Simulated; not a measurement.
# NaErBr4: from a guess to a relaxed structure

Aim: relax a trial structure of NaErBr4 and see where it ends.

Program: an electronic-structure code. Level of theory: DFT PBE, scalar-relativistic, plane waves, PAW; 4f electrons in the core of a trivalent norm-conserving potential. These are calculated values, not measurements.

## 1. The structure to begin with

Symmetry: P6/mmm, No. 191, hexagonal system. Conventional cell: a = 4.415 Å, b = 4.415 Å, c = 9.438 Å, α = 90.00°, β = 90.00°, γ = 120.00°. Na (site symmetry 6/mmm) has 12 Br at 3.53 Å in its first shell of neighbours. Er (site symmetry 6/mmm) is surrounded by 12 Br at 3.41 Å. Br (site symmetry 3m) is surrounded by 3 Br at 2.55 Å and 3 Er at 3.41 Å and 3 Na at 3.53 Å.

Structure file:

```
CELL_PARAMETERS angstrom
4.41506 0.00000 0.00000
-2.20753 3.82355 0.00000
0.00000 0.00000 9.43848
ATOMIC_POSITIONS crystal
Na 0.00000 0.00000 0.00000
Er 0.00000 0.00000 0.50000
Br 0.33333 0.66667 0.74077
Br 0.33333 0.66667 0.25923
Br 0.66667 0.33333 0.74077
Br 0.66667 0.33333 0.25923
```

Recipe of the guess: species swapped into a database cell of TiNbB4 (P6/mmm, No. 191), with Er on the Ti sites, Na on the Nb sites and Br on the B sites. Lengths come from tabulated atomic sizes and are only a guess.

## 2. A first look at the guess

input.yaml

```yaml
crystal:
  lattice:
    - [4.41505856, 0.0, 0.0]
    - [-2.20752928, 3.82355287, 0.0]
    - [0.0, 0.0, 9.43848115]
  atoms:
    - { symbol: Na, position: [0.0, 0.0, 0.0] }
    - { symbol: Er, position: [0.0, 0.0, 0.5] }
    - { symbol: Br, position: [0.33333333, 0.66666667, 0.74076873] }
    - { symbol: Br, position: [0.33333333, 0.66666667, 0.25923127] }
    - { symbol: Br, position: [0.66666667, 0.33333333, 0.74076873] }
    - { symbol: Br, position: [0.66666667, 0.33333333, 0.25923127] }
basis:
  ecutwfc: 770
kpoints:
  mp_grid: { grid: [6, 6, 2] }
hamiltonian:
  xc: pbe
  pseudopotentials:
    kind: paw
    paw: { Er: "pseudopotentials/pbe/nc/lanthanide_3plus/Er.nc.paw" }
scf:
  occupations: { method: gaussian, width: 0.1 }
  lower_state_search: "off"
output:
  forces: true
  stress: true
  eigenvalues: true
```

The run is started by

```sh
dft run input.yaml --threads 1 --pin off --max-ram 2560MiB --backend cpu --events-out ev --progress --plain --runs-dir out
```

Log (excerpt; [...] marks lines left out):

```text
Warning: RAYON_NUM_THREADS=1 ignored (pool sized by the plan → 1); use --threads N
Er: read from a norm-conserving record beside PAW files; such a site has no one-centre terms, and under a hybrid no exact exchange with its core (scaled_semilocal), whatever hamiltonian.pseudopotentials.frozen_core_exchange says
[...]
Pseudopotentials: kind: paw
Pseudopotential: Na, paw, valence charge 9, recommended cutoff 420 eV (normal), Na.paw
Pseudopotential: Er, nc, valence charge 11, recommended cutoff 761.918815 eV (normal), <dir>
Pseudopotential: Br, paw, valence charge 7, recommended cutoff 420 eV (normal), Br.paw
Functional definition: PBE
[...]
Crystal: 6 atoms, lattice volume = 159.333 Å³
[...]
SCF converged after 11 iterations
Free energy (F): -13845.622102 eV
[...]
E sigma→0 (E₀):  -13845.606377 eV
Entropy (-TS):   -0.031451 eV (-5.242 meV/atom)
Fermi energy:    8.002485 eV
[...]
--- Forces (eV/Å), atoms counted from 1 ---
  atom   1  Na     0.00000000    -0.00000000     0.00000000
  atom   2  Er     0.00000000    -0.00000000     0.00000000
  atom   3  Br     0.00000000    -0.00000000    -0.27617473
  atom   4  Br     0.00000000    -0.00000000     0.27617473
  atom   5  Br     0.00000000     0.00000000    -0.27617473
  atom   6  Br    -0.00000000     0.00000000     0.27617473
[...]
--- Stress (GPa, compression-positive) ---
       23.136728       0.000000       0.000000
        0.000000      23.136728       0.000000
        0.000000       0.000000      -5.935095
  P = ⅓ Tr σ = 13.4461 GPa (134.461 kbar)
--- Band table (eV; the first three rows and the last of 14) ---
[...]
```

Wall time 21 s (1 thread of Intel Xeon at 2.50GHz (Skylake/Cascade Lake), shared host); peak memory 0.54 GiB.

Read-out: pressure 13.4 GPa, largest force 0.28 eV/Å, gap on this mesh none (metal). A cheap, loose relaxation comes first.

## 3. Coarse relaxation

input.yaml, as its differences from that of step 2:

```diff
@@ -28 +28,6 @@
   eigenvalues: true
+relax:
+  adjacent_minimum: "off"
+  f_tol: 0.04
+  max_steps: 70
+  cell: { stress_tol: 0.4 }
```

The run is started by

```sh
dft run input.yaml --threads 1 --pin off --max-ram 2560MiB --backend cpu --events-out ev --progress --plain --runs-dir out
```

Log:

```text
Warning: RAYON_NUM_THREADS=1 ignored (pool sized by the plan → 1); use --threads N
Er: read from a norm-conserving record beside PAW files; such a site has no one-centre terms, and under a hybrid no exact exchange with its core (scaled_semilocal), whatever hamiltonian.pseudopotentials.frozen_core_exchange says
Engine: dft, x86_64-unknown-linux-gnu
[... 5 set-up lines as earlier in the session ...]
  parameter kappa = 0.804
  parameter beta = 0.06672455060314922
  exchange = pbe_x(kappa = kappa, mu = beta*pi^2/3)
  correlation = pbe_c(beta = beta)
Crystal: 6 atoms, lattice volume = 159.333 Å³
Basis set: ecut = 770 eV, 7687 PW (Γ), exchange–correlation on 80×80×180 points (8 copies of the dense FFT grid, shifted against one another)
Bands: 30, of which v1, the nominal top of the filled ones, is band 24 counted from 1 (23 counted from 0)
Symmetry: 24 space group operations
Space group: P6/mmm (ITA 191), of the structure as read, at distance tolerance 5.4e-5 Å
k-points: 14 of 72
Non-local potential: Na, projectors of the file, l = 0: 3, l = 1: 2, l = 2: 1
Non-local potential: Er, projectors of the file, l = 0: 2, l = 1: 2, l = 2: 2, l = 3: 1
Non-local potential: Br, projectors of the file, l = 0: 2, l = 1: 2, l = 2: 2
PAW form: soft (Blöchl's): semilocal exchange-correlation on the pseudo side does not see the compensation charge
PAW one-centre angular grid: Na, 110 points (default); XC on 64 Gauss nodes
PAW one-centre angular grid: Br, 110 points (default); XC on 64 Gauss nodes
Initial density: superposition of atomic densities (chi_scale 0.1, normalization cell, long waves kept (reshape's long-wave potential 0.07 eV rms))
Initial wavefunctions: pseudopotential atomic-orbital guess
Functional: x = pbe(κ = 0.804, μ = 0.2195149727645171), c = pbe(β = 0.06672455060314922)
SCF iter   1: F=—  HF=-13850.019373 eV  |F-HF|=—  |Δ(HF+E_count)|=         —  Δρ=7.32e-2  dr2=3.53e1  ethr=3.10e-3  ⟨swp⟩=6.5  Hψ=1785  notcnv=0
preconditioner: auto → Kerker (q_TF=auto, 2.234 Å⁻¹)  [metal: Δε(μ)=0.021 eV  Ē_g=6.095 eV  σ=0.100 eV  W_gap=0.12  n_scr=36 (ndim 8)  ℏωp=15.6 eV  f_vac=0.000  D(μ)=6.86/eV (n_scr^D=50)]
SCF iter   2: F=—  HF=-13845.994759 eV  |F-HF|=—  |Δ(HF+E_count)|=    4.02e0  Δρ=1.79e-2  dr2=9.62e-1  ethr=3.10e-3  ⟨swp⟩=4.8  Hψ=1060  notcnv=0  defer=5
SCF iter   3: F=—  HF=-13845.740139 eV  |F-HF|=—  |Δ(HF+E_count)|=   2.55e-1  Δρ=9.83e-3  dr2=3.10e-1  ethr=2.00e-3  ⟨swp⟩=2.6  Hψ=542  notcnv=0  defer=4
SCF iter   4: F=—  HF=-13845.623805 eV  |F-HF|=—  |Δ(HF+E_count)|=   1.16e-1  Δρ=2.63e-3  dr2=2.23e-2  ethr=6.46e-4  ⟨swp⟩=3.3  Hψ=801  notcnv=0  defer=6
SCF iter   5: F=—  HF=-13845.621342 eV  |F-HF|=—  |Δ(HF+E_count)|=   2.46e-3  Δρ=1.38e-3  dr2=6.57e-3  ethr=4.65e-5  ⟨swp⟩=2.2  Hψ=678  notcnv=0  defer=8
SCF iter   6: F=—  HF=-13845.622324 eV  |F-HF|=—  |Δ(HF+E_count)|=   9.83e-4  Δρ=5.22e-4  dr2=4.04e-3  ethr=1.37e-5  ⟨swp⟩=2.6  Hψ=691  notcnv=0  defer=8
SCF iter   7: F=—  HF=-13845.622143 eV  |F-HF|=—  |Δ(HF+E_count)|=   1.81e-4  Δρ=2.53e-4  dr2=6.03e-4  ethr=8.41e-6  ⟨swp⟩=1.6  Hψ=425  notcnv=0  defer=8
SCF iter   8: F=—  HF=-13845.622051 eV  |F-HF|=—  |Δ(HF+E_count)|=   9.28e-5  Δρ=1.08e-4  dr2=6.38e-5  ethr=1.26e-6  ⟨swp⟩=2.1  Hψ=551  notcnv=0  defer=8
SCF iter   9: F=—  HF=-13845.622101 eV  |F-HF|=—  |Δ(HF+E_count)|=   5.00e-5  Δρ=2.49e-5  dr2=2.31e-6  ethr=1.33e-7  ⟨swp⟩=1.6  Hψ=448  notcnv=0  defer=8
SCF iter  10: F=—  HF=-13845.622102 eV  |F-HF|=—  |Δ(HF+E_count)|=   1.44e-6  Δρ=6.88e-6  dr2=2.50e-7  ethr=4.81e-9  ⟨swp⟩=2.1  Hψ=605  notcnv=0  defer=8
SCF iter  11: F=-13845.622102 eV  HF=-13845.622102 eV  |F-HF|=8.38e-9  |Δ(HF+E_count)|=   6.94e-8  Δρ=1.85e-6  dr2=8.74e-9  ethr=2.08e-10  ⟨swp⟩=9.8  Hψ=2086  notcnv=0
SCF 1 converged in 11 iterations: F = -13845.622102 eV  dr2 = 8.74e-9
relax step   1: F+E_penalty+E_count = -13845.62210220 eV  Δ(F+E_penalty+E_count) = +0.000e0 eV  max|allowed force component| = 2.762e-1 eV/Å  Δτ_max = 0.0000 Å  P = +13.446 GPa  Ω = 159.333 Å³  (11 SCF iters, dr2 threshold 1.00e-7 eV, accepted)
Crystal: 6 atoms, lattice volume = 172.070 Å³
Basis set: ecut = 770 eV, 8429 PW (Γ), exchange–correlation on 80×80×180 points (8 copies of the dense FFT grid, shifted against one another)
Initial density: handed on by an earlier stage of this run
Initial wavefunctions: those handed on with the density
SCF iter   1: F=—  HF=-13848.341528 eV  |F-HF|=—  |Δ(HF+E_count)|=         —  Δρ=1.99e-2  dr2=3.18e0  ethr=3.10e-3  ⟨swp⟩=6.9  Hψ=2008  notcnv=0
preconditioner: auto → LDOS  [insulator: Δε(μ)=0.208 eV  Ē_g=5.747 eV  σ=0.100 eV  W_gap=0.78  n_scr=36 (ndim 8)  ℏωp=13.9 eV  f_vac=0.033  D(μ)=1.11/eV (n_scr^D=2)  ε∞_Penn≈6.8  β→1.0]
SCF iter   2: F=—  HF=-13849.216024 eV  |F-HF|=—  |Δ(HF+E_count)|=   8.74e-1  Δρ=4.08e-2  dr2=1.39e1  ethr=3.10e-3  ⟨swp⟩=3.3  Hψ=883  notcnv=0  defer=18  recentre
SCF iter   3: F=—  HF=-13847.896788 eV  |F-HF|=—  |Δ(HF+E_count)|=    1.32e0  Δρ=6.87e-3  dr2=4.24e-1  ethr=3.10e-3  ⟨swp⟩=3.4  Hψ=1003  notcnv=0  defer=9
SCF iter   4: F=—  HF=-13847.854334 eV  |F-HF|=—  |Δ(HF+E_count)|=   4.25e-2  Δρ=1.01e-3  dr2=2.85e-3  ethr=8.83e-4  ⟨swp⟩=2.9  Hψ=615  notcnv=0  defer=11
SCF iter   5: F=—  HF=-13847.855641 eV  |F-HF|=—  |Δ(HF+E_count)|=   1.31e-3  Δρ=5.60e-4  dr2=1.16e-3  ethr=5.94e-6  ⟨swp⟩=2.1  Hψ=744  notcnv=0  defer=11
SCF iter   6: F=—  HF=-13847.855539 eV  |F-HF|=—  |Δ(HF+E_count)|=   1.01e-4  Δρ=2.37e-4  dr2=3.44e-4  ethr=2.41e-6  ⟨swp⟩=2.0  Hψ=547  notcnv=0  defer=11
SCF iter   7: F=—  HF=-13847.855548 eV  |F-HF|=—  |Δ(HF+E_count)|=   8.28e-6  Δρ=6.14e-5  dr2=1.54e-5  ethr=7.16e-7  ⟨swp⟩=2.1  Hψ=452  notcnv=0  defer=12
SCF iter   8: F=-13847.855547 eV  HF=-13847.855547 eV  |F-HF|=2.47e-7  |Δ(HF+E_count)|=   7.87e-7  Δρ=9.79e-6  dr2=3.83e-7  ethr=1.25e-9  ⟨swp⟩=10.0  Hψ=2300  notcnv=0
the search or the solves at the SCF's close seem to have found levels that the self-consistency loop had missed (the run counts 1). By its estimate they hold under 1e-12 electrons; where the run keeps them, the occupations were computed again with them
SCF 2 converged in 8 iterations: F = -13847.855547 eV  dr2 = 3.83e-7
relax step   2: F+E_penalty+E_count = -13847.85554657 eV  Δ(F+E_penalty+E_count) = -2.233e0 eV  max|allowed force component| = 7.439e-1 eV/Å  Δτ_max = 0.0224 Å  P = +7.621 GPa  Ω = 172.070 Å³  energy of the carried Pulay correction = -1.802e-4 eV  (8 SCF iters, dr2 threshold 6.00e-7 eV, accepted)
Crystal: 6 atoms, lattice volume = 180.481 Å³
Basis set: ecut = 770 eV, 8729 PW (Γ), exchange–correlation on 80×80×180 points (8 copies of the dense FFT grid, shifted against one another)
iter 1 solved again at ethr=2.00e-3 eV; its pass at ethr=3.10e-3 eV (dr2=9.60e-1 eV) is discarded
SCF iter   1: F=—  HF=-13850.236920 eV  |F-HF|=—  |Δ(HF+E_count)|=         —  Δρ=1.10e-2  dr2=9.61e-1  ethr=2.00e-3  ⟨swp⟩=1.0  Hψ=2435  notcnv=0
preconditioner: auto → LDOS  [metal: Δε(μ)=0.043 eV  Ē_g=5.346 eV  σ=0.100 eV  W_gap=0.23  n_scr=36 (ndim 8)  ℏωp=13.5 eV  f_vac=0.058  D(μ)=2.06/eV (n_scr^D=4)  β→1.0]
SCF iter   2: F=—  HF=-13850.214495 eV  |F-HF|=—  |Δ(HF+E_count)|=   2.24e-2  Δρ=1.14e-2  dr2=1.09e0  ethr=2.00e-3  ⟨swp⟩=3.4  Hψ=908  notcnv=0  defer=5
SCF iter   3: F=—  HF=-13850.068524 eV  |F-HF|=—  |Δ(HF+E_count)|=   1.46e-1  Δρ=1.74e-3  dr2=1.05e-2  ethr=2.00e-3  ⟨swp⟩=3.0  Hψ=694  notcnv=0  defer=7
SCF iter   4: F=—  HF=-13850.068803 eV  |F-HF|=—  |Δ(HF+E_count)|=   2.79e-4  Δρ=7.20e-4  dr2=4.71e-3  ethr=2.19e-5  ⟨swp⟩=2.1  Hψ=633  notcnv=0  defer=7
SCF iter   5: F=—  HF=-13850.068136 eV  |F-HF|=—  |Δ(HF+E_count)|=   6.67e-4  Δρ=2.83e-4  dr2=5.66e-4  ethr=9.81e-6  ⟨swp⟩=2.0  Hψ=578  notcnv=0  defer=7
SCF iter   6: F=—  HF=-13850.068131 eV  |F-HF|=—  |Δ(HF+E_count)|=   4.83e-6  Δρ=1.12e-4  dr2=1.05e-4  ethr=1.18e-6  ⟨swp⟩=1.3  Hψ=421  notcnv=0  defer=7
SCF iter   7: F=—  HF=-13850.068120 eV  |F-HF|=—  |Δ(HF+E_count)|=   1.16e-5  Δρ=1.69e-5  dr2=8.66e-7  ethr=2.19e-7  ⟨swp⟩=2.0  Hψ=478  notcnv=0  defer=7
SCF iter   8: F=-13850.068120 eV  HF=-13850.068120 eV  |F-HF|=1.28e-8  |Δ(HF+E_count)|=   1.40e-7  Δρ=5.24e-6  dr2=2.79e-8  ethr=1.25e-9  ⟨swp⟩=9.4  Hψ=2047  notcnv=0
the search or the solves at the SCF's close seem to have found levels that the self-consistency loop had missed (the run counts 1). By its estimate they hold under 1e-12 electrons; where the run keeps them, the occupations were computed again with them
SCF 3 converged in 8 iterations: F = -13850.068120 eV  dr2 = 2.79e-8
relax step   3: F+E_penalty+E_count = -13850.06812001 eV  Δ(F+E_penalty+E_count) = -2.213e0 eV  max|allowed force component| = 9.619e-1 eV/Å  Δτ_max = 0.0795 Å  P = +3.682 GPa  Ω = 180.481 Å³  energy of the carried Pulay correction = -2.918e-4 eV  (8 SCF iters, dr2 threshold 6.00e-7 eV, accepted)
[... 13 lines left out ...]
relax step   4: F+E_penalty+E_count = -13851.60084415 eV  Δ(F+E_penalty+E_count) = -1.533e0 eV  max|allowed force component| = 6.507e-1 eV/Å  Δτ_max = 0.1033 Å  P = +1.488 GPa  Ω = 183.094 Å³  energy of the carried Pulay correction = -3.253e-4 eV  (7 SCF iters, dr2 threshold 6.00e-7 eV, accepted)
[... 11 lines left out ...]
relax step   5: F+E_penalty+E_count = -13852.20854611 eV  Δ(F+E_penalty+E_count) = -6.077e-1 eV  max|allowed force component| = 5.294e-2 eV/Å  Δτ_max = 0.0779 Å  P = +0.473 GPa  Ω = 181.655 Å³  energy of the carried Pulay correction = -3.069e-4 eV  (6 SCF iters, dr2 threshold 6.00e-7 eV, accepted)
[... 12 lines left out ...]
relax step   6: F+E_penalty+E_count = -13852.25416977 eV  Δ(F+E_penalty+E_count) = -4.562e-2 eV  max|allowed force component| = 1.441e-1 eV/Å  Δτ_max = 0.0166 Å  P = +0.317 GPa  Ω = 178.617 Å³  energy of the carried Pulay correction = -2.675e-4 eV  (6 SCF iters, dr2 threshold 6.00e-7 eV, accepted)
[... 11 lines left out ...]
relax step   7: F+E_penalty+E_count = -13852.26328139 eV  Δ(F+E_penalty+E_count) = -9.112e-3 eV  max|allowed force component| = 5.226e-2 eV/Å  Δτ_max = 0.0408 Å  P = +0.267 GPa  Ω = 176.600 Å³  energy of the carried Pulay correction = -2.410e-4 eV  (6 SCF iters, dr2 threshold 6.00e-7 eV, accepted)
[... 9 lines left out ...]
relax step   8: F+E_penalty+E_count = -13852.26451467 eV  Δ(F+E_penalty+E_count) = -1.233e-3 eV  max|allowed force component| = 3.080e-2 eV/Å  Δτ_max = 0.0035 Å  P = +0.113 GPa  Ω = 177.251 Å³  energy of the carried Pulay correction = -2.496e-4 eV  (4 SCF iters, dr2 threshold 1.71e-7 eV, accepted)
Basis set: ecut = 770 eV, 8633 PW (Γ), exchange–correlation on 96×96×144 points (8 copies of the dense FFT grid, shifted against one another)
Initial wavefunctions: pseudopotential atomic-orbital guess (no wavefunctions were taken with the density)
iter 1 solved again at ethr=9.48e-8 eV; its pass at ethr=3.10e-3 eV (dr2=4.55e-5 eV) is discarded
SCF iter   1: F=—  HF=-13852.280918 eV  |F-HF|=—  |Δ(HF+E_count)|=         —  Δρ=5.91e-4  dr2=4.36e-5  ethr=9.48e-8  ⟨swp⟩=3.9  Hψ=3324  notcnv=0
preconditioner: auto → Resta (q_TF=auto, 2.194 Å⁻¹)  ε∞=5.1  [insulator: Δε(μ)=0.110 eV  Ē_g=7.830 eV  σ=0.100 eV  W_gap=0.53  n_scr=34 (ndim 8)  ℏωp=15.8 eV  f_vac=0.045  D(μ)=0.60/eV (n_scr^D=0)  ε∞_Penn≈5.1]
SCF iter   2: F=—  HF=-13852.282326 eV  |F-HF|=—  |Δ(HF+E_count)|=   1.41e-3  Δρ=3.04e-4  dr2=1.12e-5  ethr=9.08e-8  ⟨swp⟩=2.0  Hψ=669  notcnv=0
SCF iter   3: F=—  HF=-13852.282760 eV  |F-HF|=—  |Δ(HF+E_count)|=   4.34e-4  Δρ=1.05e-5  dr2=8.45e-8  ethr=2.34e-8  ⟨swp⟩=2.0  Hψ=741  notcnv=0
SCF iter   4: F=—  HF=-13852.282900 eV  |F-HF|=—  |Δ(HF+E_count)|=   1.40e-4  Δρ=3.44e-6  dr2=1.41e-8  ethr=8.00e-12  ⟨swp⟩=7.4  Hψ=2267  notcnv=0
SCF iter   5: F=-13852.282900 eV  HF=-13852.282900 eV  |F-HF|=1.07e-10  |Δ(HF+E_count)|=   3.22e-8  Δρ=7.43e-7  dr2=1.37e-9  ethr=8.00e-12  ⟨swp⟩=5.2  Hψ=1640  notcnv=0
SCF 9 converged in 5 iterations: F = -13852.282900 eV  dr2 = 1.37e-9
relax step   9: F+E_penalty+E_count = -13852.28289980 eV  Δ(F+E_penalty+E_count) = -1.839e-2 eV  max|allowed force component| = 3.062e-2 eV/Å  Δτ_max = 0.0000 Å  P = +0.254 GPa  Ω = 177.251 Å³  stress off target by 3.09e-1 GPa  SCF on the basis re-selected at this cell (its energy is not comparable with the rows above)  (5 SCF iters)
basis re-selected at this cell: Δ(F+E_penalty+E_count) = -1.839e-2 eV, ΔP = +0.141 GPa vs the last step (what re-selecting the basis moved, of the pressure what is left beyond the Pulay correction that the steps carried, after the strain that the cell walked since its last selection, with what the two solves' SCF thresholds leave and, on support functions, any second-order correction that the steps lacked; it is no measure of the basis error at this ecutwfc). The dense FFT grid was sized anew with the basis: this SCF ran on 48×48×72 points, the steps before it on 40×40×90, so part of this shift can come from that change (see relax.cell in the input reference). This SCF's stress stands 3.09e-1 GPa from its target on what of the cell is left free (relax.cell.stress_tol is 4.00e-1 GPa) and its largest allowed force component is 3.06e-2 eV/Å (relax.f_tol is 4.00e-2 eV/Å): within both
SCF converged after 5 iterations
Free energy (F): -13852.282900 eV
Harris-Foulkes:  -13852.282900 eV  (|F-HF|=1.07e-10)
Internal energy: -13852.279892 eV  (E = F + TS)
E sigma→0 (E₀):  -13852.281396 eV
Entropy (-TS):   -0.003008 eV (-0.501 meV/atom)
Fermi energy:    5.501930 eV
--- Per-component energies (eV) ---
  E_band       = -459.184595
  E_kinetic    = 952.017378
  E_local      = -2888.866933  (includes V_loc(G=0)·N_el)
  E_nonlocal   = 391.340696
  E_hartree    = 921.454451
  E_xc         = -1408.327151
  E_vxc        = -669.329288  (∫ρ·V_xc dr)
  E_paw        = -9250.608065  (= ΣΔE_a)
  E_vpaw       = -87.256351  (= ΣTr[D̂ρ^β])
  E_aug_tail   = 0.000002  (compensation charges beyond the density's cutoff)
  E_ewald      = -2569.290270
  E_smearing   = -0.003008  (= −TS)
  E_closure    = -0.000000  (closes the sum)
  Σ components = -13852.282900   (vs F -13852.282900, Δ=0.00e0)
--- Forces (eV/Å), atoms counted from 1 ---
  atom   1  Na    -0.00000000     0.00000000     0.00000000
  atom   2  Er    -0.00000000    -0.00000000     0.00000000
  atom   3  Br     0.00000000     0.00000000     0.03061959
  atom   4  Br     0.00000000     0.00000000    -0.03061959
  atom   5  Br     0.00000000    -0.00000000     0.03061959
  atom   6  Br     0.00000000    -0.00000000    -0.03061959
  max |Σ_I F_I| component: 3.33e-16 eV/Å
--- Stress (GPa, compression-positive) ---
        0.309081       0.000000      -0.000000
       -0.000000       0.309081       0.000000
       -0.000000       0.000000       0.143019
  P = ⅓ Tr σ = 0.2537 GPa (2.537 kbar)
--- Band table (eV; the first three rows and the last of 14) ---
  k-point 0: bands = ["-48.1554", "-47.9982", "-21.8542", "-21.6892", "-21.6892", "-19.9342", "-19.8871", "-19.8871", "-10.4020", "-9.9971", "-8.5770", "-8.2674", "0.2382", "0.6318", "0.6318", "1.3068", "1.3068", "2.7170", "3.0267", "3.3103", "3.3103", "3.4078", "3.4078", "4.6309", "5.2297", "7.1461", "7.2206", "7.2206", "7.9878", "7.9878"]
  k-point 1: bands = ["-48.1554", "-47.9982", "-21.8540", "-21.6892", "-21.6892", "-19.9345", "-19.8871", "-19.8871", "-10.3688", "-10.0367", "-8.5545", "-8.2932", "0.6447", "0.6776", "0.6776", "1.2421", "1.2421", "2.1747", "2.9741", "3.2563", "3.2563", "3.4670", "3.4670", "4.2460", "5.5837", "7.3090", "7.3090", "7.3782", "7.8921", "7.9545"]
  k-point 2: bands = ["-48.1554", "-47.9982", "-21.8538", "-21.6907", "-21.6895", "-19.9342", "-19.8872", "-19.8871", "-10.3064", "-9.9166", "-8.7140", "-8.3962", "0.3767", "0.5469", "0.7806", "1.0823", "1.3193", "2.4903", "2.9626", "3.0773", "3.5778", "3.6117", "3.7330", "4.5177", "5.9048", "7.2323", "7.3088", "7.3496", "7.5648", "7.8755"]
  k-point 13: bands = ["-48.1553", "-47.9982", "-21.8525", "-21.6932", "-21.6932", "-19.9344", "-19.8874", "-19.8874", "-9.5436", "-9.5436", "-9.2717", "-9.2717", "-0.3199", "0.3358", "1.7486", "1.7486", "2.3611", "2.3611", "2.4898", "2.4898", "3.1002", "3.1002", "5.2037", "5.4473", "6.1097", "7.1058", "7.4017", "7.4017", "7.6586", "7.6586"]
--- Relaxed structure (8 steps of the walk, 8 accepted, 1 SCFs on fresh bases) ---
  F+E_penalty+E_count = -13852.28289980 eV   max|allowed force component| = 3.062e-2 eV/Å   (the final SCF, on the basis selected at the relaxed cell)
  cell:  # Å, volume = 177.2507 Å³
    - [5.188432328910297, 0.0, 0.0]
    - [-2.5942161644551485, 4.493314202652775, 0.0]
    - [0.0, 0.0, 7.603001827944052]
  atoms:
    - { symbol: Na, position: [-1.8880383101714352e-34, -8.497779378537821e-35, 4.2884951999004097e-19] }
    - { symbol: Er, position: [-1.5508346809481434e-34, -2.844252886925063e-35, 0.5000000000000001] }
    - { symbol: Br, position: [0.3333333333333333, 0.6666666666666666, 0.7172231419850651] }
    - { symbol: Br, position: [0.3333333333333333, 0.6666666666666666, 0.28277685801493524] }
    - { symbol: Br, position: [0.6666666666666666, 0.3333333333333333, 0.7172231419850651] }
    - { symbol: Br, position: [0.6666666666666666, 0.3333333333333333, 0.28277685801493524] }
```

Wall time 3 min (1 thread of Intel Xeon at 2.50GHz (Skylake/Cascade Lake), shared host); peak memory 0.6 GiB.

Step by step:

```csv
step,energy from step 1 (eV/cell),largest force component (eV/Å),pressure (GPa),volume (Å³)
1,0.0000,0.2762,13.45,159.33
2,-2.2334,0.7439,7.62,172.07
3,-4.4460,0.9619,3.68,180.48
4,-5.9787,0.6507,1.49,183.09
5,-6.5864,0.0529,0.47,181.65
6,-6.6321,0.1441,0.32,178.62
7,-6.6412,0.0523,0.27,176.60
8,-6.6424,0.0308,0.11,177.25
9,-6.6608,0.0306,0.25,177.25
```

Step 1 is the start. Step 9 repeats the geometry before it on a plane-wave basis chosen anew for that cell, so its energy need not be comparable with the rows above.

|  | before | after | change |
| --- | --- | --- | --- |
| a (Å) | 4.415 | 5.188 | +17.5 % |
| b (Å) | 4.415 | 5.188 | +17.5 % |
| c (Å) | 9.438 | 7.603 | -19.4 % |
| volume (Å³/atom) | 26.56 | 29.54 | +11.2 % |
| shortest distance (Å) | 2.549 | 2.996 | +17.5 % |
| space group (0.01 Å) | P6/mmm | P6/mmm | same |

Forces and stress were held to the start's 24 operations: a distortion of lower symmetry was not tested.

(Continued in part 2 of 2.)
